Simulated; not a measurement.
# Sn4As3: from a guess to a relaxed structure, part 2 of 3

Where does this trial cell of Sn4As3 go when cell and atoms are let free?

DFT PBE, scalar-relativistic, plane waves, PAW. Earlier steps stand in the parts before.

## Step 3: Rough relaxation on the coarse mesh

input.yaml reads:

```yaml
crystal:
  lattice:
    - [2.0416873, 1.17876871, 12.00062275]
    - [-2.0416873, 1.17876871, 12.00062275]
    - [0.0, -2.35753742, 12.00062275]
  atoms:
    - { symbol: Sn, position: [0.85710001, 0.85710001, 0.85710001] }
    - { symbol: Sn, position: [0.14289999, 0.14289999, 0.14289999] }
    - { symbol: Sn, position: [0.71429998, 0.71429998, 0.71429998] }
    - { symbol: Sn, position: [0.28570002, 0.28570002, 0.28570002] }
    - { symbol: As, position: [0.0, 0.0, 0.0] }
    - { symbol: As, position: [0.57139999, 0.57139999, 0.57139999] }
    - { symbol: As, position: [0.42860001, 0.42860001, 0.42860001] }
basis:
  ecutwfc: 420
kpoints:
  mp_grid: { grid: [6, 6, 6] }
hamiltonian:
  xc: pbe
scf:
  occupations: { method: gaussian, width: 0.1 }
  lower_state_search: "off"
output:
  forces: true
  stress: true
  eigenvalues: true
relax:
  adjacent_minimum: "off"
  f_tol: 0.04
  max_steps: 70
  cell: { stress_tol: 0.4 }
```

On the command line:

```sh
$ dft run input.yaml --threads 1 --pin off --max-ram 2560MiB --backend cpu --events-out ev --progress --plain --runs-dir out
```

Log:

```text
Warning: RAYON_NUM_THREADS=1 ignored (pool sized by the plan → 1); use --threads N
basis.fft_grid_basis auto: the FFT boxes are laid along the combinations [[1, 0, -1], [0, 1, -1], [0, 0, 1]] of the cell's own vectors, 4.083, 4.083 and 12.230 Å long. The dense box has 30×30×90 points. Along the cell's own vectors, as sized, it would have 90×90×90, 9.00 times as many. Of the 12 symmetry operations that the crystal satisfies within crystal.symmetry.tolerance (time reversal apart; of a slab, those that keep its plane) the dense box along the cell's own vectors carries 12, and the one as laid loses 8 of those. basis.fft_grid_basis: typed keeps the cell's own vectors: state it where this run's energies or levels are differenced outside the engine with another run's, or held beside a run that keeps those vectors.
Engine: dft, x86_64-unknown-linux-gnu
Pseudopotentials: kind: paw
Pseudopotential: Sn, paw, valence charge 14, recommended cutoff 420 eV (normal), Sn.paw
Pseudopotential: As, paw, valence charge 15, recommended cutoff 420 eV (normal), As.paw
Functional definition: PBE
  parameter kappa = 0.804
  parameter beta = 0.06672455060314922
  exchange = pbe_x(kappa = kappa, mu = beta*pi^2/3)
  correlation = pbe_c(beta = beta)
Crystal: 7 atoms, lattice volume = 173.290 Å³
Basis set: ecut = 420 eV, 3401 PW (Γ), FFT grids on a1−a3, a2−a3, a3, exchange–correlation on 60×60×180 points (8 copies of the dense FFT grid, shifted against one another)
Bands: 61, of which v1, the nominal top of the filled ones, is band 51 counted from 1 (50 counted from 0)
Symmetry: 12 space group operations
Space group: R-3m (ITA 166), of the structure as read, at distance tolerance 5.6e-5 Å
k-points: 32 of 216
Non-local potential: Sn, projectors of the file, l = 0: 2, l = 1: 2, l = 2: 2, l = 3: 2
Non-local potential: As, projectors of the file, l = 0: 2, l = 1: 2, l = 2: 3, l = 3: 1
PAW form: soft (Blöchl's): semilocal exchange-correlation on the pseudo side does not see the compensation charge
PAW one-centre angular grid: Sn, 590 points (default); XC on 64 Gauss nodes
PAW one-centre angular grid: As, 590 points (default); XC on 64 Gauss nodes
Initial density: superposition of atomic densities (neutral atoms: chi_scale 0, normalization atom), corrected by the library's trained network
Initial wavefunctions: pseudopotential atomic-orbital guess
Functional: x = pbe(κ = 0.804, μ = 0.2195149727645171), c = pbe(β = 0.06672455060314922)
SCF iter   1: F=—  HF=-38665.336804 eV  |F-HF|=—  |Δ(HF+E_count)|=         —  Δρ=1.38e-3  dr2=9.62e-3  ethr=1.77e-3  ⟨swp⟩=6.8  Hψ=7676  notcnv=0  defer=10
preconditioner: auto → Kerker (q_TF=auto, 2.494 Å⁻¹)  [metal: Δε(μ)=0.005 eV  Ē_g=17.554 eV  σ=0.100 eV  W_gap=0.03  n_scr=50 (ndim 8)  ℏωp=23.8 eV  f_vac=0.001  D(μ)=2.32/eV (n_scr^D=4)]
SCF iter   2: F=—  HF=-38665.333045 eV  |F-HF|=—  |Δ(HF+E_count)|=   3.76e-3  Δρ=7.58e-4  dr2=3.55e-3  ethr=9.53e-6  ⟨swp⟩=2.0  Hψ=3257  notcnv=0  defer=13
SCF iter   3: F=—  HF=-38665.332795 eV  |F-HF|=—  |Δ(HF+E_count)|=   2.50e-4  Δρ=3.29e-4  dr2=9.09e-4  ethr=3.52e-6  ⟨swp⟩=2.1  Hψ=2969  notcnv=0  defer=13
SCF iter   4: F=—  HF=-38665.332774 eV  |F-HF|=—  |Δ(HF+E_count)|=   2.04e-5  Δρ=1.66e-4  dr2=8.09e-5  ethr=9.00e-7  ⟨swp⟩=1.8  Hψ=1930  notcnv=0  defer=13
SCF iter   5: F=—  HF=-38665.332774 eV  |F-HF|=—  |Δ(HF+E_count)|=   6.71e-7  Δρ=4.67e-5  dr2=7.68e-6  ethr=8.01e-8  ⟨swp⟩=2.0  Hψ=2955  notcnv=0  defer=13
SCF iter   6: F=—  HF=-38665.332774 eV  |F-HF|=—  |Δ(HF+E_count)|=   1.30e-7  Δρ=3.00e-5  dr2=2.04e-6  ethr=7.61e-9  ⟨swp⟩=2.0  Hψ=3450  notcnv=0  defer=13
SCF iter   7: F=—  HF=-38665.332773 eV  |F-HF|=—  |Δ(HF+E_count)|=   6.14e-7  Δρ=1.19e-5  dr2=2.72e-7  ethr=2.02e-9  ⟨swp⟩=2.0  Hψ=3442  notcnv=0  defer=13
SCF iter   8: F=-38665.332773 eV  HF=-38665.332773 eV  |F-HF|=9.88e-9  |Δ(HF+E_count)|=   4.91e-8  Δρ=2.56e-6  dr2=2.19e-8  ethr=9.90e-11  ⟨swp⟩=9.9  Hψ=8837  notcnv=0
SCF 1 converged in 8 iterations: F = -38665.332773 eV  dr2 = 2.19e-8
relax step   1: F+E_penalty+E_count = -38665.33277299 eV  Δ(F+E_penalty+E_count) = +0.000e0 eV  max|allowed force component| = 1.558e0 eV/Å  Δτ_max = 0.0000 Å  P = +1.384 GPa  Ω = 173.290 Å³  (8 SCF iters, dr2 threshold 1.00e-7 eV, accepted)
Crystal: 7 atoms, lattice volume = 177.118 Å³
Basis set: ecut = 420 eV, 3413 PW (Γ), FFT grids on a1−a3, a2−a3, a3, exchange–correlation on 60×60×180 points (8 copies of the dense FFT grid, shifted against one another)
Initial density: handed on by an earlier stage of this run
Initial wavefunctions: those handed on with the density
iter 1 solved again at ethr=2.46e-4 eV; its pass at ethr=3.10e-3 eV (dr2=2.49e-1 eV) is discarded
SCF iter   1: F=—  HF=-38665.777833 eV  |F-HF|=—  |Δ(HF+E_count)|=         —  Δρ=6.94e-3  dr2=2.44e-1  ethr=2.46e-4  ⟨swp⟩=1.3  Hψ=10805  notcnv=0
preconditioner: auto → Kerker (q_TF=auto, 2.484 Å⁻¹)  [metal: Δε(μ)=0.009 eV  Ē_g=17.484 eV  σ=0.100 eV  W_gap=0.05  n_scr=50 (ndim 8)  ℏωp=23.5 eV  f_vac=0.000  D(μ)=2.25/eV (n_scr^D=4)]
SCF iter   2: F=—  HF=-38665.761184 eV  |F-HF|=—  |Δ(HF+E_count)|=   1.66e-2  Δρ=3.86e-3  dr2=1.07e-1  ethr=2.42e-4  ⟨swp⟩=1.0  Hψ=1952  notcnv=0
SCF iter   3: F=—  HF=-38665.753638 eV  |F-HF|=—  |Δ(HF+E_count)|=   7.55e-3  Δρ=7.18e-4  dr2=9.31e-3  ethr=1.06e-4  ⟨swp⟩=1.0  Hψ=1952  notcnv=0
SCF iter   4: F=—  HF=-38665.753069 eV  |F-HF|=—  |Δ(HF+E_count)|=   5.69e-4  Δρ=4.74e-4  dr2=1.79e-3  ethr=9.21e-6  ⟨swp⟩=2.1  Hψ=3214  notcnv=0
SCF iter   5: F=—  HF=-38665.752848 eV  |F-HF|=—  |Δ(HF+E_count)|=   2.21e-4  Δρ=1.92e-4  dr2=4.47e-4  ethr=1.77e-6  ⟨swp⟩=2.0  Hψ=2619  notcnv=0
SCF iter   6: F=—  HF=-38665.752821 eV  |F-HF|=—  |Δ(HF+E_count)|=   2.65e-5  Δρ=1.05e-4  dr2=5.11e-5  ethr=4.42e-7  ⟨swp⟩=1.2  Hψ=1959  notcnv=0
SCF iter   7: F=—  HF=-38665.752826 eV  |F-HF|=—  |Δ(HF+E_count)|=   4.39e-6  Δρ=2.59e-5  dr2=2.00e-6  ethr=5.06e-8  ⟨swp⟩=2.6  Hψ=3071  notcnv=0
SCF iter   8: F=-38665.752826 eV  HF=-38665.752826 eV  |F-HF|=2.95e-7  |Δ(HF+E_count)|=   3.10e-7  Δρ=8.66e-6  dr2=3.65e-7  ethr=6.93e-10  ⟨swp⟩=8.1  Hψ=9106  notcnv=0
SCF 2 converged in 8 iterations: F = -38665.752826 eV  dr2 = 3.65e-7
relax step   2: F+E_penalty+E_count = -38665.75282574 eV  Δ(F+E_penalty+E_count) = -4.201e-1 eV  max|allowed force component| = 4.440e-1 eV/Å  Δτ_max = 0.1949 Å  P = +0.664 GPa  Ω = 177.118 Å³  energy of the carried Pulay correction = -8.343e-4 eV  (8 SCF iters, dr2 threshold 7.00e-7 eV, accepted)
Crystal: 7 atoms, lattice volume = 183.048 Å³
Basis set: ecut = 420 eV, 3533 PW (Γ), FFT grids on a1−a3, a2−a3, a3, exchange–correlation on 60×60×180 points (8 copies of the dense FFT grid, shifted against one another)
iter 1 solved again at ethr=4.41e-5 eV; its pass at ethr=3.10e-3 eV (dr2=4.45e-2 eV) is discarded
SCF iter   1: F=—  HF=-38665.765440 eV  |F-HF|=—  |Δ(HF+E_count)|=         —  Δρ=5.36e-3  dr2=4.47e-2  ethr=4.41e-5  ⟨swp⟩=2.0  Hψ=10147  notcnv=0
preconditioner: auto → Kerker (q_TF=auto, 2.471 Å⁻¹)  [metal: Δε(μ)=0.008 eV  Ē_g=17.401 eV  σ=0.100 eV  W_gap=0.04  n_scr=50 (ndim 8)  ℏωp=23.1 eV  f_vac=0.003  D(μ)=2.94/eV (n_scr^D=6)]
SCF iter   2: F=—  HF=-38665.760492 eV  |F-HF|=—  |Δ(HF+E_count)|=   4.95e-3  Δρ=3.00e-3  dr2=1.51e-2  ethr=4.41e-5  ⟨swp⟩=1.1  Hψ=2022  notcnv=0
SCF iter   3: F=—  HF=-38665.760320 eV  |F-HF|=—  |Δ(HF+E_count)|=   1.73e-4  Δρ=6.72e-4  dr2=1.43e-3  ethr=1.50e-5  ⟨swp⟩=2.8  Hψ=3595  notcnv=0
SCF iter   4: F=—  HF=-38665.760275 eV  |F-HF|=—  |Δ(HF+E_count)|=   4.51e-5  Δρ=2.48e-4  dr2=3.55e-4  ethr=1.42e-6  ⟨swp⟩=2.0  Hψ=3567  notcnv=0
SCF iter   5: F=—  HF=-38665.760210 eV  |F-HF|=—  |Δ(HF+E_count)|=   6.44e-5  Δρ=1.20e-4  dr2=9.18e-5  ethr=3.51e-7  ⟨swp⟩=2.0  Hψ=3539  notcnv=0
SCF iter   6: F=—  HF=-38665.760210 eV  |F-HF|=—  |Δ(HF+E_count)|=   6.03e-7  Δρ=5.52e-5  dr2=1.54e-5  ethr=9.09e-8  ⟨swp⟩=2.4  Hψ=2763  notcnv=0
SCF iter   7: F=—  HF=-38665.760209 eV  |F-HF|=—  |Δ(HF+E_count)|=   3.42e-7  Δρ=1.34e-5  dr2=7.19e-7  ethr=1.52e-8  ⟨swp⟩=2.0  Hψ=3569  notcnv=0
SCF iter   8: F=-38665.760209 eV  HF=-38665.760209 eV  |F-HF|=3.77e-7  |Δ(HF+E_count)|=   9.29e-8  Δρ=6.79e-6  dr2=2.42e-7  ethr=6.93e-10  ⟨swp⟩=6.9  Hψ=8585  notcnv=0
SCF 3 converged in 8 iterations: F = -38665.760209 eV  dr2 = 2.42e-7
relax step   3: F+E_penalty+E_count = -38665.76020903 eV  Δ(F+E_penalty+E_count) = -7.383e-3 eV  max|allowed force component| = 6.589e-1 eV/Å  Δτ_max = 0.1974 Å  P = +0.473 GPa  Ω = 183.048 Å³  energy of the carried Pulay correction = -2.091e-3 eV  (8 SCF iters, dr2 threshold 7.00e-7 eV, accepted)
[... 12 lines left out ...]
relax step   4: F+E_penalty+E_count = -38665.83299661 eV  Δ(F+E_penalty+E_count) = -7.279e-2 eV  max|allowed force component| = 1.336e-1 eV/Å  Δτ_max = 0.1054 Å  P = -0.051 GPa  Ω = 183.062 Å³  energy of the carried Pulay correction = -2.094e-3 eV  (8 SCF iters, dr2 threshold 7.00e-7 eV, accepted)
[... 11 lines left out ...]
relax step   5: F+E_penalty+E_count = -38665.83800721 eV  Δ(F+E_penalty+E_count) = -5.011e-3 eV  max|allowed force component| = 6.592e-2 eV/Å  Δτ_max = 0.0396 Å  P = -0.021 GPa  Ω = 182.325 Å³  energy of the carried Pulay correction = -1.940e-3 eV  (6 SCF iters, dr2 threshold 7.00e-7 eV, accepted)
[... 12 lines left out ...]
relax step   6: F+E_penalty+E_count = -38665.83888573 eV  Δ(F+E_penalty+E_count) = -8.785e-4 eV  max|allowed force component| = 1.540e-2 eV/Å  Δτ_max = 0.0164 Å  P = +0.005 GPa  Ω = 182.706 Å³  energy of the carried Pulay correction = -2.020e-3 eV  (7 SCF iters, dr2 threshold 2.72e-7 eV, accepted)
Initial wavefunctions: pseudopotential atomic-orbital guess (no wavefunctions were taken with the density)
iter 1 solved again at ethr=2.09e-7 eV; its pass at ethr=3.10e-3 eV (dr2=2.11e-4 eV) is discarded
SCF iter   1: F=—  HF=-38665.840894 eV  |F-HF|=—  |Δ(HF+E_count)|=         —  Δρ=5.45e-5  dr2=8.24e-7  ethr=2.09e-7  ⟨swp⟩=3.0  Hψ=11846  notcnv=0
preconditioner: auto → Kerker (q_TF=auto, 2.472 Å⁻¹)  [metal: Δε(μ)=0.016 eV  Ē_g=17.379 eV  σ=0.100 eV  W_gap=0.09  n_scr=50 (ndim 8)  ℏωp=23.1 eV  f_vac=0.001  D(μ)=2.97/eV (n_scr^D=6)]
SCF iter   2: F=—  HF=-38665.840918 eV  |F-HF|=—  |Δ(HF+E_count)|=   2.43e-5  Δρ=2.87e-5  dr2=3.15e-7  ethr=8.16e-10  ⟨swp⟩=2.1  Hψ=3568  notcnv=0
SCF iter   3: F=—  HF=-38665.840921 eV  |F-HF|=—  |Δ(HF+E_count)|=   2.67e-6  Δρ=1.03e-5  dr2=5.95e-8  ethr=3.11e-10  ⟨swp⟩=2.8  Hψ=2986  notcnv=0
SCF iter   4: F=—  HF=-38665.840921 eV  |F-HF|=—  |Δ(HF+E_count)|=   2.66e-7  Δρ=1.57e-6  dr2=6.44e-9  ethr=5.89e-11  ⟨swp⟩=2.0  Hψ=3566  notcnv=0
SCF iter   5: F=-38665.840921 eV  HF=-38665.840921 eV  |F-HF|=5.82e-11  |Δ(HF+E_count)|=   2.18e-9  Δρ=6.14e-7  dr2=2.05e-9  ethr=4.44e-12  ⟨swp⟩=6.0  Hψ=6754  notcnv=0
SCF 7 converged in 5 iterations: F = -38665.840921 eV  dr2 = 2.05e-9
relax step   7: F+E_penalty+E_count = -38665.84092139 eV  Δ(F+E_penalty+E_count) = -2.036e-3 eV  max|allowed force component| = 1.564e-2 eV/Å  Δτ_max = 0.0000 Å  P = +0.005 GPa  Ω = 182.706 Å³  stress off target by 5.86e-2 GPa  SCF on the basis re-selected at this cell (its energy is not comparable with the rows above)  (5 SCF iters)
basis re-selected at this cell: Δ(F+E_penalty+E_count) = -2.036e-3 eV, ΔP = -0.000 GPa vs the last step (what re-selecting the basis moved, of the pressure what is left beyond the Pulay correction that the steps carried, after the strain that the cell walked since its last selection, with what the two solves' SCF thresholds leave and, on support functions, any second-order correction that the steps lacked; it is no measure of the basis error at this ecutwfc). This SCF's stress stands 5.86e-2 GPa from its target on what of the cell is left free (relax.cell.stress_tol is 4.00e-1 GPa) and its largest allowed force component is 1.56e-2 eV/Å (relax.f_tol is 4.00e-2 eV/Å): within both
SCF converged after 5 iterations
Free energy (F): -38665.840921 eV
Harris-Foulkes:  -38665.840921 eV  (|F-HF|=5.82e-11)
Internal energy: -38665.826051 eV  (E = F + TS)
E sigma→0 (E₀):  -38665.833486 eV
Entropy (-TS):   -0.014870 eV (-2.124 meV/atom)
Fermi energy:    9.673970 eV
--- Per-component energies (eV) ---
  E_band       = -1090.773510
  E_kinetic    = 1051.075597
  E_local      = -8962.048276  (includes V_loc(G=0)·N_el)
  E_nonlocal   = -2142.079767
  E_hartree    = 5150.671966
  E_xc         = -1767.868429
  E_vxc        = -621.374571  (∫ρ·V_xc dr)
  E_paw        = -22046.380293  (= ΣΔE_a)
  E_vpaw       = -717.688467  (= ΣTr[D̂ρ^β])
  E_aug_tail   = 0.000020  (compensation charges beyond the density's cutoff)
  E_ewald      = -9949.196868
  E_smearing   = -0.014870  (= −TS)
  E_closure    = -0.000000  (closes the sum)
  Σ components = -38665.840921   (vs F -38665.840921, Δ=0.00e0)
--- Forces (eV/Å), atoms counted from 1 ---
  atom   1  Sn    -0.00000000    -0.00000000     0.00419525
  atom   2  Sn     0.00000000     0.00000000    -0.00419525
  atom   3  Sn     0.00000000     0.00000000    -0.01471548
  atom   4  Sn    -0.00000000    -0.00000000     0.01471548
  atom   5  As    -0.00000000     0.00000000     0.00000000
  atom   6  As    -0.00000000     0.00000000    -0.01564403
  atom   7  As     0.00000000    -0.00000000     0.01564403
  max |Σ_I F_I| component: 5.49e-18 eV/Å
--- Stress (GPa, compression-positive) ---
        0.036340       0.000000       0.000000
        0.000000       0.036340       0.000000
        0.000000       0.000000      -0.058598
  P = ⅓ Tr σ = 0.0047 GPa (0.047 kbar)
--- Band table (eV; the first three rows and the last of 32) ---
  k-point 0: bands = ["-25.6375", "-25.6375", "-25.6375", "-25.6375", "-25.6336", "-25.6336", "-25.6308", "-25.6308", "-25.6308", "-25.6308", "-25.5989", "-25.5989", "-25.5966", "-25.5884", "-25.5884", "-11.7374", "-11.7374", "-11.7298", "-11.7298", "-11.7273", "-11.7271", "-11.7244", "-11.7244", "-11.7120", "-11.7120", "-11.6937", "-11.6937", "-11.6490", "-11.6490", "-11.6436", "-11.6065", "-11.6065", "-11.6002", "-11.5833", "-11.5833", "-2.7596", "-2.1654", "-1.8884", "2.0272", "2.1090", "5.4308", "5.7085", "8.6911", "8.6911", "8.7989", "8.7989", "8.8934", "8.8934", "9.5480", "9.6667", "10.2237", "11.0808", "11.0808", "11.7935", "12.5111", "12.5111", "12.5295", "12.5295", "12.6362", "12.9461", "14.7582"]
  k-point 1: bands = ["-25.6375", "-25.6375", "-25.6375", "-25.6375", "-25.6335", "-25.6334", "-25.6308", "-25.6308", "-25.6307", "-25.6307", "-25.5989", "-25.5988", "-25.5965", "-25.5884", "-25.5882", "-11.7425", "-11.7358", "-11.7333", "-11.7286", "-11.7279", "-11.7246", "-11.7214", "-11.7204", "-11.7132", "-11.7107", "-11.6932", "-11.6915", "-11.6510", "-11.6423", "-11.6361", "-11.6124", "-11.6081", "-11.6037", "-11.5841", "-11.5817", "-2.4899", "-1.9278", "-1.6386", "2.1495", "2.4024", "4.7320", "5.1219", "6.8639", "7.7959", "7.9712", "8.2361", "8.2612", "8.8346", "9.0945", "9.5287", "10.3257", "11.3134", "11.6355", "11.9740", "12.0269", "12.1171", "12.6880", "13.5868", "14.0217", "14.2773", "14.3777"]
  k-point 2: bands = ["-25.6376", "-25.6376", "-25.6374", "-25.6374", "-25.6333", "-25.6333", "-25.6308", "-25.6308", "-25.6303", "-25.6303", "-25.5990", "-25.5988", "-25.5963", "-25.5884", "-25.5878", "-11.7532", "-11.7389", "-11.7372", "-11.7314", "-11.7241", "-11.7214", "-11.7176", "-11.7117", "-11.7105", "-11.7065", "-11.6897", "-11.6880", "-11.6549", "-11.6329", "-11.6275", "-11.6176", "-11.6095", "-11.6061", "-11.5878", "-11.5807", "-1.7450", "-1.3061", "-1.0359", "2.2469", "2.8047", "3.1330", "4.0710", "5.6717", "6.3467", "7.2264", "7.4191", "7.5016", "8.2183", "8.4350", "8.6795", "10.2461", "10.2978", "10.7048", "11.0532", "12.8613", "13.1182", "13.1464", "13.9161", "14.2765", "14.4373", "14.9875"]
  k-point 31: bands = ["-25.6375", "-25.6375", "-25.6375", "-25.6375", "-25.6336", "-25.6336", "-25.6308", "-25.6308", "-25.6308", "-25.6308", "-25.5989", "-25.5989", "-25.5966", "-25.5884", "-25.5884", "-11.7375", "-11.7375", "-11.7298", "-11.7298", "-11.7273", "-11.7272", "-11.7242", "-11.7242", "-11.7121", "-11.7121", "-11.6937", "-11.6937", "-11.6490", "-11.6490", "-11.6436", "-11.6064", "-11.6064", "-11.6002", "-11.5833", "-11.5833", "-2.6828", "-2.4062", "-1.6768", "1.3400", "3.5104", "3.8650", "6.7618", "8.6975", "8.6975", "8.7947", "8.7947", "8.8865", "8.8865", "8.9059", "10.0224", "10.2454", "11.3404", "11.3404", "11.6337", "11.6337", "11.8062", "12.3154", "13.7209", "13.7405", "13.7405", "14.1133"]
--- Relaxed structure (6 steps of the walk, 6 accepted, 1 SCFs on fresh bases) ---
  F+E_penalty+E_count = -38665.84092139 eV   max|allowed force component| = 1.564e-2 eV/Å   (the final SCF, on the basis selected at the relaxed cell)
  cell:  # Å, volume = 182.7056 Å³
    - [2.0783881978877137, 1.1999579855310112, 12.20978051055606]
    - [-2.0783881978877137, 1.1999579855310112, 12.20978051055606]
    - [2.9859299241444203e-33, -2.3999159710620224, 12.20978051055606]
  atoms:
    - { symbol: Sn, position: [0.8651300296542748, 0.8651300296542748, 0.8651300296542748] }
    - { symbol: Sn, position: [0.1348699703457253, 0.1348699703457253, 0.1348699703457253] }
    - { symbol: Sn, position: [0.7105883880572791, 0.7105883880572791, 0.7105883880572791] }
    - { symbol: Sn, position: [0.28941161194272097, 0.28941161194272097, 0.28941161194272097] }
    - { symbol: As, position: [1.7897011844813965e-19, 1.7897011844813337e-19, 1.7897011844813654e-19] }
    - { symbol: As, position: [0.5703841726333804, 0.5703841726333804, 0.5703841726333804] }
    - { symbol: As, position: [0.42961582736661963, 0.42961582736661963, 0.42961582736661963] }
```

It took 2.3 min on 1 thread of Intel Xeon Platinum 8259CL at 2.50GHz (Skylake/Cascade Lake), shared host; peak memory 0.66 GiB.

The steps of the relaxation:

| step | E - E(step 1) (eV/cell) | largest force component (eV/Å) | pressure (GPa) | volume (Å³) |
| --- | --- | --- | --- | --- |
| 1 | 0.0000 | 1.5581 | 1.38 | 173.29 |
| 2 | -0.4201 | 0.4440 | 0.66 | 177.12 |
| 3 | -0.4274 | 0.6589 | 0.47 | 183.05 |
| 4 | -0.5002 | 0.1336 | -0.05 | 183.06 |
| 5 | -0.5052 | 0.0659 | -0.02 | 182.32 |
| 6 | -0.5061 | 0.0154 | 0.00 | 182.71 |
| 7 | -0.5081 | 0.0156 | 0.00 | 182.71 |

Step 1 is the start. Step 7 repeats the geometry before it on a plane-wave basis chosen anew for that cell, so its energy need not be comparable with the rows above.

Lengths and angles in the start's conventional setting:

|  | before | after | change |
| --- | --- | --- | --- |
| a (Å) | 4.083 | 4.157 | +1.8 % |
| b (Å) | 4.083 | 4.157 | +1.8 % |
| c (Å) | 36.002 | 36.629 | +1.7 % |
| volume (Å³/atom) | 24.76 | 26.10 | +5.4 % |
| shortest distance (Å) | 2.913 | 2.785 | -4.4 % |
| space group (0.01 Å) | R-3m | R-3m | same |

The run keeps the 12 symmetry operations of the start, so it could not have lowered the symmetry.

(Continued in part 3 of 3.)
